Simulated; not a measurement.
# SnRu4: one candidate of a structure search, part 3 of 3

The task: take a trial cell of SnRu4 to zero force and stress.

DFT PBE, scalar-relativistic, plane waves, PAW. The steps go on from the part before.

## Step 6: Changed: chi_scale 0.3

File input.yaml:

```yaml
crystal:
  lattice:
    - [4.7867156711, 0.0, 0.0]
    - [0.0, 4.7867156711, 0.0]
    - [0.0, 0.0, 4.7867156711]
  atoms:
    - { symbol: Sn, position: [0.0, 0.0, 0.0] }
    - { symbol: Ru, position: [0.5, 0.0, 0.0], spin: 0.81 }
    - { symbol: Ru, position: [0.0, 0.5, 0.0], spin: 0.81 }
    - { symbol: Ru, position: [0.0, 0.0, 0.5], spin: 0.81 }
    - { symbol: Ru, position: [0.5, 0.5, 0.5], spin: 2.82 }
basis:
  ecutwfc: 420
kpoints:
  mp_grid: { grid: [8, 8, 8] }
hamiltonian:
  xc: pbe
scf:
  occupations: { method: gaussian, width: 0.1 }
  initial_density: { chi_scale: 0.3 }
output:
  forces: true
  eigenvalues: true
  stress: true
magnetization:
  spin_polarized: true
```

The run is started by

```sh
$ dft run input.yaml --threads 1 --pin off --max-ram 2560MiB --backend cpu --events-out ev --progress --plain --runs-dir out
```

The log of the run:

```text
Warning: RAYON_NUM_THREADS=1 ignored (pool sized by the plan → 1); use --threads N
Engine: dft, x86_64-unknown-linux-gnu
Pseudopotentials: kind: paw
Pseudopotential: Sn, paw, valence charge 14, recommended cutoff 420 eV (normal), Sn.paw
Pseudopotential: Ru, paw, valence charge 16, recommended cutoff 420 eV (normal), Ru.paw
Functional definition: PBE
  parameter kappa = 0.804
  parameter beta = 0.06672455060314922
  exchange = pbe_x(kappa = kappa, mu = beta*pi^2/3)
  correlation = pbe_c(beta = beta)
Crystal: 5 atoms, lattice volume = 109.676 Å³
Basis set: ecut = 420 eV, 2103 PW (Γ), exchange–correlation on 64×64×64 points (8 copies of the dense FFT grid, shifted against one another)
Bands: 50, of which v1, the nominal top of the filled ones, is band 39 counted from 1 (38 counted from 0)
Symmetry: 48 space group operations
Space group: Pm-3m (ITA 221), of the structure as read, at distance tolerance 4.8e-5 Å
Magnetic group: BNS 221.92 (UNI 1594), of the structure as read, at distance tolerance 4.8e-5 Å
k-points: 35 of 512
Non-local potential: Sn, projectors of the file, l = 0: 2, l = 1: 2, l = 2: 2, l = 3: 2
Non-local potential: Ru, projectors of the file, l = 0: 3, l = 1: 2, l = 2: 2, l = 3: 1
PAW form: soft (Blöchl's): semilocal exchange-correlation on the pseudo side does not see the compensation charge
PAW one-centre angular grid: Sn, 590 points (default); XC on 64 Gauss nodes
PAW one-centre angular grid: Ru, 590 points (default); XC on 64 Gauss nodes
Initial density: superposition of atomic densities (chi_scale 0.3, normalization cell)
Starting moments: Σ|m| = 5.25 μB on 4 of 5 sites
Initial wavefunctions: pseudopotential atomic-orbital guess
Functional: x = pbe(κ = 0.804, μ = 0.2195149727645171), c = pbe(β = 0.06672455060314922)
SCF iter   1: F=—  HF=-29528.875826 eV  |F-HF|=—  |Δ(HF+E_count)|=         —  Δρ=3.51e-2 (↑3.21e-2 ↓3.51e-2)  dr2=6.85e0  dr2_m=8.73e-2  M=4.546 μB ∫|m|=4.600 μB  β_m=0.30  ethr=3.10e-3  ⟨swp⟩=6.6  Hψ=13044  notcnv=0  defer=11
Mixer restart at iter 1: flushing history
preconditioner: auto → Kerker (q_TF=auto, 2.578 Å⁻¹)  [metal: Δε(μ)=0.005 eV  Ē_g=9.475 eV  σ=0.100 eV  W_gap=0.03  n_scr=26 (ndim 8)  ℏωp=24.0 eV  f_vac=0.000  D(μ)=9.68/eV (n_scr^D=122)]
spin=Collinear: Kerker preconditioning applied to the charge; magnetization (m = ρ↑ − ρ↓) channel mixes plain (no charge-response kernel on spin).
SCF iter   2: F=—  HF=-29527.851940 eV  |F-HF|=—  |Δ(HF+E_count)|=    1.02e0  Δρ=2.61e-2 (↑1.77e-2 ↓2.61e-2)  dr2=3.21e0  dr2_m=6.92e-2  M=4.709 μB ∫|m|=4.791 μB  β_m=0.56  ethr=3.10e-3  ⟨swp⟩=2.1  Hψ=4973  notcnv=0  defer=209
SCF iter   3: F=—  HF=-29527.403282 eV  |F-HF|=—  |Δ(HF+E_count)|=   4.49e-1  Δρ=9.98e-3 (↑9.98e-3 ↓7.20e-3)  dr2=2.73e-1  dr2_m=3.82e-2  M=5.104 μB ∫|m|=5.293 μB  β_m=0.78  ethr=3.10e-3  ⟨swp⟩=2.1  Hψ=5217  notcnv=0  defer=211
SCF iter   4: F=—  HF=-29527.405110 eV  |F-HF|=—  |Δ(HF+E_count)|=   1.83e-3  Δρ=7.99e-3 (↑5.06e-3 ↓7.99e-3)  dr2=2.71e-2  dr2_m=3.99e-2  M=5.453 μB ∫|m|=5.706 μB  β_m=0.89  ethr=3.50e-4  ⟨swp⟩=2.3  Hψ=6842  notcnv=0  defer=224
SCF iter   5: F=—  HF=-29527.440896 eV  |F-HF|=—  |Δ(HF+E_count)|=   3.58e-2  Δρ=7.34e-3 (↑7.34e-3 ↓4.99e-3)  dr2=1.19e-2  dr2_m=3.67e-2  M=5.973 μB ∫|m|=6.256 μB  β_m=0.95  ethr=3.47e-5  ⟨swp⟩=2.0  Hψ=6731  notcnv=0  defer=223
SCF iter   6: F=—  HF=-29527.439697 eV  |F-HF|=—  |Δ(HF+E_count)|=   1.20e-3  Δρ=3.30e-3 (↑3.30e-3 ↓2.62e-3)  dr2=1.19e-3  dr2_m=8.55e-3  M=6.334 μB ∫|m|=6.650 μB  β_m=0.97  ethr=1.53e-5  ⟨swp⟩=2.0  Hψ=6351  notcnv=0  defer=222
SCF iter   7: F=—  HF=-29527.440200 eV  |F-HF|=—  |Δ(HF+E_count)|=   5.03e-4  Δρ=1.19e-3 (↑5.64e-4 ↓1.19e-3)  dr2=1.91e-3  dr2_m=6.30e-4  M=6.575 μB ∫|m|=6.925 μB  β_m=0.96  ethr=1.53e-6  ⟨swp⟩=2.5  Hψ=6664  notcnv=0  defer=222
SCF iter   8: F=—  HF=-29527.439844 eV  |F-HF|=—  |Δ(HF+E_count)|=   3.56e-4  Δρ=5.58e-4 (↑5.58e-4 ↓5.37e-4)  dr2=1.09e-4  dr2_m=2.81e-4  M=6.542 μB ∫|m|=6.888 μB  β_m=0.98  ethr=1.53e-6  ⟨swp⟩=2.0  Hψ=5256  notcnv=0  defer=222
SCF iter   9: F=—  HF=-29527.439840 eV  |F-HF|=—  |Δ(HF+E_count)|=   3.49e-6  Δρ=7.34e-5 (↑5.37e-5 ↓7.34e-5)  dr2=5.01e-6  dr2_m=2.24e-6  M=6.570 μB ∫|m|=6.920 μB  β_m=0.99  ethr=1.40e-7  ⟨swp⟩=2.1  Hψ=6209  notcnv=0  defer=222
SCF iter  10: F=—  HF=-29527.439734 eV  |F-HF|=—  |Δ(HF+E_count)|=   1.06e-4  Δρ=3.78e-5 (↑2.57e-5 ↓3.78e-5)  dr2=3.36e-7  dr2_m=8.71e-7  M=6.570 μB ∫|m|=6.920 μB  β_m=0.99  ethr=6.43e-9  ⟨swp⟩=2.3  Hψ=6251  notcnv=0  defer=222
SCF iter  11: F=—  HF=-29527.439735 eV  |F-HF|=—  |Δ(HF+E_count)|=   3.94e-7  Δρ=1.32e-5 (↑4.97e-6 ↓1.32e-5)  dr2=2.35e-7  dr2_m=7.21e-8  M=6.572 μB ∫|m|=6.922 μB  β_m=1.00  ethr=4.30e-10  ⟨swp⟩=2.0  Hψ=6268  notcnv=0  defer=222
SCF iter  12: F=—  HF=-29527.439735 eV  |F-HF|=—  |Δ(HF+E_count)|=   2.16e-9  Δρ=3.50e-6 (↑2.90e-6 ↓3.50e-6)  dr2=1.04e-8  dr2_m=7.39e-9  M=6.572 μB ∫|m|=6.922 μB  β_m=0.95  ethr=3.02e-10  ⟨swp⟩=2.0  Hψ=4170  notcnv=0  defer=222
SCF iter  13: F=-29527.439735 eV  HF=-29527.439735 eV  |F-HF|=1.17e-8  |Δ(HF+E_count)|=   2.25e-9  Δρ=2.25e-6 (↑4.19e-7 ↓2.25e-6)  dr2=1.38e-8  dr2_m=1.12e-9  M=6.572 μB ∫|m|=6.922 μB  ethr=1.33e-11  ⟨swp⟩=8.5  Hψ=13469  notcnv=0
SCF 1 converged in 13 iterations: F = -29527.439735 eV  dr2 = 1.38e-8
SCF converged after 13 iterations
Magnetization: 6.5718 μB (42.2859 up, 35.7141 down)
Absolute magnetization: 6.9255 μB (∫|ρ↑−ρ↓|, with the PAW one-centre terms)
Spin contamination: 0.1196 ħ² per cell (⟨S²⟩ above its minimum at these occupations)
Per-site moments (μB) at R_I (Å): [(-0.02674129830626707, 0.987260107164375), (1.1663387066871302, 0.987260107164375), (1.1663387066871307, 0.987260107164375), (1.1663387066871294, 0.987260107164375), (2.7035981494612478, 1.3961966331417743)]
Free energy (F): -29527.439735 eV
Harris-Foulkes:  -29527.439735 eV  (|F-HF|=1.17e-8)
Internal energy: -29527.401232 eV  (E = F + TS)
E sigma→0 (E₀):  -29527.420483 eV
Entropy (-TS):   -0.038503 eV (-7.701 meV/atom)
Fermi energy:    12.457217 eV
--- Per-component energies (eV) ---
  E_band       = -889.796996
  E_kinetic    = 2240.195235
  E_local      = -8549.983532  (includes V_loc(G=0)·N_el)
  E_nonlocal   = 1362.084672
  E_hartree    = 3176.233728
  E_xc         = -1132.784111
  E_vxc        = -1036.459219  (∫ρ·V_xc dr)
  E_paw        = -17990.653381  (= ΣΔE_a)
  E_vpaw       = -1258.102945  (= ΣTr[D̂ρ^β])
  E_aug_tail   = -0.000667  (compensation charges beyond the density's cutoff)
  E_ewald      = -8632.493175
  E_smearing   = -0.038503  (= −TS)
  E_closure    = -0.000000  (closes the sum)
  Σ components = -29527.439735   (vs F -29527.439735, Δ=0.00e0)
--- Forces (eV/Å), atoms counted from 1 ---
  atom   1  Sn    -0.00000000     0.00000000     0.00000000
  atom   2  Ru     0.00000000    -0.00000000     0.00000000
  atom   3  Ru     0.00000000    -0.00000000     0.00000000
  atom   4  Ru     0.00000000     0.00000000    -0.00000000
  atom   5  Ru     0.00000000     0.00000000    -0.00000000
  max |Σ_I F_I| component: 2.04e-28 eV/Å
--- Stress (GPa, compression-positive) ---
       -0.042804       0.000000       0.000000
        0.000000      -0.042804       0.000000
        0.000000       0.000000      -0.042804
  P = ⅓ Tr σ = -0.0428 GPa (-0.428 kbar)
--- Band table (eV; the first three rows and the last of 70) ---
  k-point 0 ↑: bands = ["-60.7531", "-59.8017", "-59.7943", "-59.7943", "-30.7644", "-30.7644", "-30.7644", "-29.9738", "-29.9738", "-29.9738", "-29.8222", "-29.8222", "-29.8222", "-29.8220", "-29.8220", "-29.8220", "-8.5513", "-8.5513", "-8.2705", "-8.2705", "-8.2705", "2.9419", "8.6217", "9.5464", "9.5464", "9.5625", "9.5625", "9.5625", "10.7135", "10.7135", "10.7135", "11.5281", "11.5281", "11.9716", "11.9716", "12.1153", "12.1153", "12.1153", "12.3740", "12.3740", "12.3740", "12.4134", "12.4134", "12.4134", "12.4643", "17.1200", "17.7475", "17.7475", "18.4183", "18.4183"]
  k-point 1 ↑: bands = ["-60.7531", "-59.8014", "-59.7944", "-59.7943", "-30.7643", "-30.7643", "-30.7643", "-29.9759", "-29.9733", "-29.9733", "-29.8235", "-29.8227", "-29.8227", "-29.8222", "-29.8222", "-29.8221", "-8.5512", "-8.5306", "-8.2705", "-8.2679", "-8.2679", "3.0351", "8.7006", "9.5735", "9.5735", "9.5885", "9.6004", "9.6049", "10.6640", "10.7356", "10.7356", "10.9475", "11.5498", "11.5520", "11.5520", "11.6282", "11.9460", "12.3104", "12.3104", "12.3719", "12.3741", "12.4072", "12.4108", "13.0444", "13.0444", "17.1020", "17.7079", "17.9296", "18.4722", "18.4722"]
  k-point 2 ↑: bands = ["-60.7531", "-59.8007", "-59.7949", "-59.7943", "-30.7642", "-30.7642", "-30.7642", "-29.9810", "-29.9721", "-29.9721", "-29.8265", "-29.8242", "-29.8242", "-29.8223", "-29.8223", "-29.8222", "-8.5511", "-8.4806", "-8.2704", "-8.2617", "-8.2617", "3.2899", "8.8587", "9.6008", "9.6008", "9.6317", "9.7101", "9.7599", "9.9539", "10.5264", "10.7981", "10.7981", "11.0322", "11.0322", "11.4594", "11.6132", "11.8735", "12.0744", "12.0744", "12.1178", "12.2534", "12.3744", "12.4048", "13.8438", "13.8438", "16.9886", "17.6082", "17.9015", "18.4493", "18.4493"]
  k-point 34 ↓: bands = ["-58.8661", "-58.8504", "-58.8504", "-58.8504", "-29.2808", "-29.1988", "-29.1988", "-28.7816", "-28.7816", "-28.7816", "-28.7096", "-28.7096", "-28.7096", "-28.6787", "-28.6787", "-28.6787", "-8.3351", "-8.3351", "-8.2529", "-8.2529", "-8.2529", "5.8934", "7.8666", "7.8666", "7.8666", "10.2693", "10.9899", "10.9899", "10.9899", "11.6814", "11.6814", "11.6814", "12.1946", "12.1946", "13.1157", "13.1157", "13.1157", "13.3941", "13.3941", "13.3941", "13.4679", "13.4679", "13.4679", "13.7018", "13.7018", "16.0139", "16.0139", "16.0139", "17.0970", "23.3278"]
```

Run time: 63 s. Hardware: 1 thread of AMD EPYC (Zen 3), shared host; peak memory 0.6 GiB.

| run | ending | energy change | pressure (GPa) | gap (eV) | abs. moment (μB) | force (eV/Å) | cycles | time |
| --- | --- | --- | --- | --- | --- | --- | --- | --- |
| step 5 | converged | 0 | 0.0 | 0.00 | 6.93 | 0.00 | - | 3.8 min |
| variant | converged | 0.0 meV/atom | 0.0 | 0.00 | 6.93 | 0.00 | 13 | 63 s |

Same state: the changed start leaves the energy within 0.5 meV/atom.

## Step 7: Summary of results

The summary covers parts 1 to 3. Changes of volume or cell count from the first structure of part 1.

| quantity | value |
| --- | --- |
| symmetry at the end (tolerance 0.05 Å) | space group Pm-3m (No. 221) |
| conventional cell | a = 4.787 Å, b = 4.787 Å, c = 4.787 Å, α = 90.00°, β = 90.00°, γ = 90.00° |
| volume | 21.94 Å³/atom |
| energy over the elements, grey Sn | +2.31 eV/atom |
| gap on the mesh | none (metal) |
| total moment | 6.57 μB/cell |

**Reading.** The space group Pm-3m (No. 221) is kept, and the volume per atom grows by 37.4 % from the first guess. With a positive formation energy it can't be a ground state. No finished test with a distortion of lower symmetry is shown, so the end may be a saddle point. Other magnetic orders were not searched.
